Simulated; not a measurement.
# C2H4ClGa: single points with varied inputs

How do the results and run time of C2H4ClGa respond when the settings are drawn wide?

Method: the settings change from run to run; program: unnamed code, Gaussian basis.

### Step 1. The molecule

The structure was relaxed beforehand with PBE0-D4 in a triple-zeta def2 set.

SMILES `C=[CH][GaH][Cl]`, 8 atoms, charge 0, spin multiplicity 1.

Atoms are counted from 1 here; the program's logs count them from 0.

Bond lengths: C1–C2 1.332 Å, C1–H5 1.088 Å, C1–H6 1.088 Å, C2–Ga3 1.937 Å, C2–H7 1.087 Å, Ga3–Cl4 2.154 Å, Ga3–H8 1.558 Å. Angles: C2–C1–H5 122.2°, C2–C1–H6 122.3°, H5–C1–H6 115.5°, C1–C2–Ga3 120.6°, C1–C2–H7 118.9°, Ga3–C2–H7 120.5°, C2–Ga3–Cl4 116.7°, C2–Ga3–H8 127.1°, Cl4–Ga3–H8 116.1°.

### Step 2. revPBE0/cc-pVDZ

Set apart from the defaults: coordinates scaled by 1.12, D3(BJ) with three-body dispersion, high accuracy.

File in.yaml:

```yaml
crystal:
  periodic: [false, false, false]
  atoms:
    - {symbol: C, position_ang: [-0.447542, 1.569793, 0.273897]}
    - {symbol: C, position_ang: [0.550360, 0.505553, -0.039257]}
    - {symbol: Ga, position_ang: [-0.057265, -1.571697, -0.181810]}
    - {symbol: Cl, position_ang: [1.671146, -3.175128, -0.692779]}
    - {symbol: H, position_ang: [-1.625219, 1.320006, 0.459038]}
    - {symbol: H, position_ang: [-0.140235, 2.745572, 0.361734]}
    - {symbol: H, position_ang: [1.713370, 0.821853, -0.213747]}
    - {symbol: H, position_ang: [-1.664605, -2.215952, 0.032922]}
basis:
  gaussian: {orbitals: cc-pVDZ}
hamiltonian: {xc: {name: revPBE0}, dispersion: d3bjatm}
accuracy: high
```

On the command line:

```
$ dft run in.yaml --threads 2 --pin off --events-out ev --progress --plain --max-ram 32768MiB --backend cpu
```

The program printed:

```text
Functional definition: revPBE0
  name "revPBE0"
  cite "Zhang & Yang, Phys. Rev. Lett. 80, 890 (1998) doi:10.1103/PhysRevLett.80.890"
  cite "Adamo & Barone, J. Chem. Phys. 110, 6158 (1999) doi:10.1063/1.478522"
  cite "Perdew, Burke & Ernzerhof, Phys. Rev. Lett. 77, 3865 (1996) doi:10.1103/PhysRevLett.77.3865"
  parameter a = 0.25
  parameter kappa = 1.245
  parameter beta = 0.06672455060314922
  exchange = (1 - a)*pbe_x(kappa = kappa, mu = beta*pi^2/3) + a*exact_x
  correlation = pbe_c(beta = beta)
2130 factors; integrals over basis functions are off by at most 4.6e-9 eV
mean field evaluation 1: about -67027.5469 eV, gradient 3.5e1 eV
mean field evaluation 2: about -67022.4374 eV, gradient 5.2e1 eV
mean field evaluation 4: about -67031.1713 eV, gradient 2.5e0 eV
mean field evaluation 8: about -67031.2924 eV, gradient 1.1e-1 eV
mean field evaluation 16: about -67031.2925 eV, gradient 1.9e-5 eV
mean field -67031.29248259 eV, -2463.3545632934 hartree, gradient 5.1e-8 eV, S^2 0.000000; 0 other end points of the search recorded, 0 dependent functions left out
reference -67031.29248617 eV, -2463.3545634250 hartree; 32, 32 occupied and 61, 61 virtual orbitals, 2130 factors
Total energy: -67031.59386159 eV, -2463.3656387673 hartree
```

Wall time 6.5 s (2 threads, shared host).

### Step 3. r2SCAN0/ANO-RCC-VTZP

Options: D3(BJ) with three-body dispersion.

File in.yaml:

```yaml
crystal:
  periodic: [false, false, false]
  atoms:
    - {symbol: C, position_ang: [-0.399591, 1.401601, 0.244551]}
    - {symbol: C, position_ang: [0.491393, 0.451387, -0.035051]}
    - {symbol: Ga, position_ang: [-0.051129, -1.403301, -0.162330]}
    - {symbol: Cl, position_ang: [1.492095, -2.834936, -0.618552]}
    - {symbol: H, position_ang: [-1.451088, 1.178577, 0.409855]}
    - {symbol: H, position_ang: [-0.125209, 2.451403, 0.322977]}
    - {symbol: H, position_ang: [1.529795, 0.733798, -0.190845]}
    - {symbol: H, position_ang: [-1.486255, -1.978528, 0.029395]}
basis:
  gaussian: {orbitals: ANO-RCC-VTZP}
hamiltonian: {xc: {name: r2SCAN0}, dispersion: d3bjatm}
```

Same command.

The program printed:

```text
Functional definition: r2SCAN0
  name "r2SCAN0"
  cite "Bursch, Neugebauer, Ehlert & Grimme, J. Chem. Phys. 156, 134105 (2022) doi:10.1063/5.0086040"
  cite "Furness, Kaplan, Ning, Perdew & Sun, J. Phys. Chem. Lett. 11, 8208 (2020) doi:10.1021/acs.jpclett.0c02405"
  cite "Furness, Kaplan, Ning, Perdew & Sun, J. Phys. Chem. Lett. 11, 9248 (2020) doi:10.1021/acs.jpclett.0c03077"
  parent r2scan
  parameter a = 0.25
  parameter k0 = 0.174
  parameter k1 = 0.065
  parameter a1 = 4.9479
  exchange = (1 - a)*r2scan_x(k0 = k0, k1 = k1, a1 = a1) + a*exact_x
  correlation = r2scan_c
1570 factors; their error is unknown
mean field evaluation 1: about -67589.4066 eV, gradient 4.9e1 eV
mean field evaluation 2: about -67585.4550 eV, gradient 6.5e1 eV
mean field evaluation 4: about -67594.8111 eV, gradient 3.9e0 eV
mean field evaluation 8: about -67594.8320 eV, gradient 1.6e-1 eV
mean field evaluation 16: about -67595.1316 eV, gradient 1.4e-4 eV
mean field -67595.13161415 eV, -2484.0752691943 hartree, gradient 3.9e-5 eV, S^2 0.000000; 0 other end points of the search recorded, 0 dependent functions left out
reference -67595.13163132 eV, -2484.0752698253 hartree; 32, 32 occupied and 161, 161 virtual orbitals, 1570 factors
Total energy: -67595.18503179 eV, -2484.0772322563 hartree
Relativity: scalar
```

Run time: 12 s. Hardware: 2 threads, shared host; peak memory 0.52 GiB.

### Step 4. SPW92/pcseg-2

Options: multiplicity 3, restricted open-shell orbitals, relativity set to none.

in.yaml: that of step 3 with these lines changed.

```diff
@@ -12,3 +12,4 @@
 basis:
-  gaussian: {orbitals: ANO-RCC-VTZP}
-hamiltonian: {xc: {name: r2SCAN0}, dispersion: d3bjatm}
+  gaussian: {orbitals: pcseg-2}
+magnetization: {spin_polarized: false, initial_magnetization: 2}
+hamiltonian: {xc: {name: SPW92}, pseudopotentials: {relativity: none}}
```

Launched as before.

The program printed:

```text
Functional definition: SPW92
  name "SPW92"
  cite "Dirac, Proc. Camb. Phil. Soc. 26, 376 (1930) doi:10.1017/S0305004100016108"
  cite "Slater, Phys. Rev. 81, 385 (1951) doi:10.1103/PhysRev.81.385"
  cite "Perdew & Wang, Phys. Rev. B 45, 13244 (1992) doi:10.1103/PhysRevB.45.13244"
  exchange = slater_x
  correlation = pw_c
1176 factors; their error is unknown
mean field evaluation 1: about -66867.9550 eV, gradient 9.6e1 eV
mean field evaluation 2: about -66541.4576 eV, gradient 2.3e2 eV
mean field evaluation 4: about -66885.5425 eV, gradient 4.7e1 eV
mean field evaluation 8: about -66895.0295 eV, gradient 1.4e1 eV
mean field evaluation 16: about -66896.2428 eV, gradient 2.1e0 eV
mean field evaluation 32: about -66896.2249 eV, gradient 1.4e-5 eV
mean field evaluation 64: about -66896.2245 eV, gradient 4.4e-5 eV
mean field evaluation 96: about -66863.1174 eV, gradient 4.2e1 eV
mean field -66896.22493849 eV, -2458.3909225996 hartree, gradient 8.4e-6 eV, S^2 2.000000; 6 other end points of the search recorded, 0 dependent functions left out
reference -66896.22498687 eV, -2458.3909243777 hartree; 33, 31 occupied and 160, 162 virtual orbitals, 1176 factors
Total energy: -66896.22498687 eV, -2458.3909243777 hartree
```

It took 23 s on 2 threads, shared host; peak memory 0.55 GiB.

### Step 5. B97M-V/aug-pcseg-2

Options: unrestricted orbitals, atoms shaken by 0.08 Å.

File in.yaml:

```yaml
crystal:
  periodic: [false, false, false]
  atoms:
    - {symbol: C, position_ang: [-0.442120, 1.324169, 0.305969]}
    - {symbol: C, position_ang: [0.585325, 0.319255, 0.013733]}
    - {symbol: Ga, position_ang: [0.039816, -1.411977, -0.096026]}
    - {symbol: Cl, position_ang: [1.397253, -2.716281, -0.721115]}
    - {symbol: H, position_ang: [-1.354820, 1.210918, 0.369910]}
    - {symbol: H, position_ang: [-0.219330, 2.417707, 0.469201]}
    - {symbol: H, position_ang: [1.478044, 0.771746, -0.257505]}
    - {symbol: H, position_ang: [-1.516845, -1.971995, 0.067258]}
basis:
  gaussian: {orbitals: aug-pcseg-2}
magnetization: {spin_polarized: true, initial_magnetization: 0}
hamiltonian: {xc: {name: B97M-V}}
output: {forces: true}
```

Same command.

The program printed:

```text
Functional definition: B97M-V
  name "B97M-V"
  cite "Mardirossian & Head-Gordon, J. Chem. Phys. 142, 074111 (2015) doi:10.1063/1.4907719"
  cite "Becke, J. Chem. Phys. 107, 8554 (1997) doi:10.1063/1.475007"
  cite "Vydrov & Van Voorhis, J. Chem. Phys. 133, 244103 (2010) doi:10.1063/1.3521275"
  # Of w^i u^j: cxij and so on, Table III.
  parameter cx00 = 1.000
  parameter cx01 = 1.308
  parameter cx02 = 1.901
  parameter cx10 = 0.416
  parameter cx11 = 3.070
  parameter css00 = 1.000
  parameter css02 = -1.855
  parameter css10 = -5.668
  parameter css32 = -20.497
  parameter css42 = -20.364
  parameter cos00 = 1.000
  parameter cos01 = 1.573
  parameter cos03 = -6.298
  parameter cos10 = 2.535
  parameter cos32 = -6.427
  parameter b = 6.0
  parameter c = 0.01
  gx(w, u) = cx00 + cx01*u + cx02*u^2 + (cx10 + cx11*u)*w
  gss(w, u) = css00 + css02*u^2 + css10*w + (css32*w^3 + css42*w^4)*u^2
  gos(w, u) = cos00 + cos01*u + cos03*u^3 + cos10*w + cos32*w^3*u^2
  exchange = spin_sum(e_x_unif_s*gx(b97_w, b97_u_x))
  correlation = spin_sum(e_c_pw_mod_same_spin*gss(b97_w, b97_u_same))
      + integral(e_c_pw_mod_opposite_spin*gos(b97_w_opposite, b97_u_opposite)) + vv10(b, c)
1415 factors; their error is unknown
mean field evaluation 1: about -67019.3223 eV, gradient 4.1e1 eV
mean field evaluation 2: about -67001.8489 eV, gradient 6.4e1 eV
mean field evaluation 4: about -67027.0763 eV, gradient 9.5e0 eV
mean field evaluation 8: about -67027.5603 eV, gradient 2.1e-1 eV
mean field evaluation 16: about -67027.5125 eV, gradient 2.8e-4 eV
mean field -67027.51253811 eV, -2463.2156528959 hartree, gradient 2.8e-5 eV, S^2 0.000000; 1 other end points of the search recorded, 0 dependent functions left out
the calculation of the forces begins
reference -67027.51264396 eV, -2463.2156567858 hartree; 32, 32 occupied and 261, 261 virtual orbitals, 1415 factors
Total energy: -67027.51264396 eV, -2463.2156567858 hartree
Atom 0 at    -0.442120     1.324169     0.305969 Å, force    12.047157    -0.061140    -1.267369 eV/Å
Atom 1 at     0.585325     0.319255     0.013733 Å, force    -5.070663     5.589190     1.281621 eV/Å
Atom 2 at     0.039816    -1.411977    -0.096026 Å, force    -4.007038    -0.244674     0.599079 eV/Å
Atom 3 at     1.397253    -2.716281    -0.721115 Å, force     2.505235    -2.593027    -1.063564 eV/Å
Atom 4 at    -1.354820     1.210918     0.369910 Å, force    -8.754103    -2.153871     0.923616 eV/Å
Atom 5 at    -0.219330     2.417707     0.469201 Å, force     0.356273    -1.338749    -0.568223 eV/Å
Atom 6 at     1.478044     0.771746    -0.257505 Å, force     1.808958     0.329174     0.051748 eV/Å
Atom 7 at    -1.516845    -1.971995     0.067258 Å, force     1.114181     0.473097     0.043093 eV/Å
Dipole moment:    -0.126186     0.452933     0.127299 e Å
```

It took 48 s on 2 threads, shared host; peak memory 0.77 GiB.

Largest force 12.114 eV/Å, dipole 2.34 D, ⟨S²⟩ 0.000.

### Step 6. r2SCAN/6-31G

Set apart from the defaults: D4 dispersion, the search for lower states set to full.

File in.yaml:

```yaml
crystal:
  periodic: [false, false, false]
  atoms:
    - {symbol: C, position_ang: [-0.399591, 1.401601, 0.244551]}
    - {symbol: C, position_ang: [0.491393, 0.451387, -0.035051]}
    - {symbol: Ga, position_ang: [-0.051129, -1.403301, -0.162330]}
    - {symbol: Cl, position_ang: [1.492095, -2.834936, -0.618552]}
    - {symbol: H, position_ang: [-1.451088, 1.178577, 0.409855]}
    - {symbol: H, position_ang: [-0.125209, 2.451403, 0.322977]}
    - {symbol: H, position_ang: [1.529795, 0.733798, -0.190845]}
    - {symbol: H, position_ang: [-1.486255, -1.978528, 0.029395]}
basis:
  gaussian: {orbitals: 6-31G}
hamiltonian: {xc: {name: r2SCAN}, dispersion: d4}
scf: {lower_state_search: full}
output: {forces: true}
```

Launched as before.

The program printed:

```text
Functional definition: r2SCAN
  name "r2SCAN"
  cite "Furness, Kaplan, Ning, Perdew & Sun, J. Phys. Chem. Lett. 11, 8208 (2020) doi:10.1021/acs.jpclett.0c02405"
  cite "Furness, Kaplan, Ning, Perdew & Sun, J. Phys. Chem. Lett. 11, 9248 (2020) doi:10.1021/acs.jpclett.0c03077"
  parent r2scan
  parameter k0 = 0.174
  parameter k1 = 0.065
  parameter a1 = 4.9479
  exchange = r2scan_x(k0 = k0, k1 = k1, a1 = a1)
  correlation = r2scan_c
775 factors; integrals over basis functions are off by at most 5.3e-4 eV
mean field evaluation 1: about -67021.8602 eV, gradient 4.6e1 eV
mean field evaluation 2: about -67021.8522 eV, gradient 4.6e1 eV
mean field evaluation 4: about -67026.9187 eV, gradient 9.1e0 eV
mean field evaluation 8: about -67027.2505 eV, gradient 1.1e-1 eV
mean field evaluation 16: about -67027.2493 eV, gradient 2.1e-5 eV
mean field -67027.24926541 eV, -2463.2059778023 hartree, gradient 2.1e-5 eV, S^2 0.000000; 0 other end points of the search recorded, 0 dependent functions left out
the calculation of the forces begins
reference -67027.24927927 eV, -2463.2059783119 hartree; 32, 32 occupied and 36, 36 virtual orbitals, 775 factors
Total energy: -67027.28994261 eV, -2463.2074726620 hartree
Atom 0 at    -0.399591     1.401601     0.244551 Å, force    -0.518990     0.590216     0.167743 eV/Å
Atom 1 at     0.491393     0.451387    -0.035051 Å, force     0.413742    -0.998805    -0.198392 eV/Å
Atom 2 at    -0.051129    -1.403301    -0.162330 Å, force    -0.736218     0.980357     0.253497 eV/Å
Atom 3 at     1.492095    -2.834936    -0.618552 Å, force     0.759530    -0.675315    -0.220974 eV/Å
Atom 4 at    -1.451088     1.178577     0.409855 Å, force    -0.114119     0.014928     0.022983 eV/Å
Atom 5 at    -0.125209     2.451403     0.322977 Å, force    -0.011606     0.114184     0.015569 eV/Å
Atom 6 at     1.529795     0.733798    -0.190845 Å, force     0.132031    -0.031191    -0.027455 eV/Å
Atom 7 at    -1.486255    -1.978528     0.029395 Å, force     0.075630     0.005625    -0.012970 eV/Å
Dipole moment:    -0.377640     0.618069     0.144406 e Å
```

Wall time 3 s (2 threads, shared host).

Largest force 1.252 eV/Å, dipole 3.55 D.

[end of part 1 of 2]
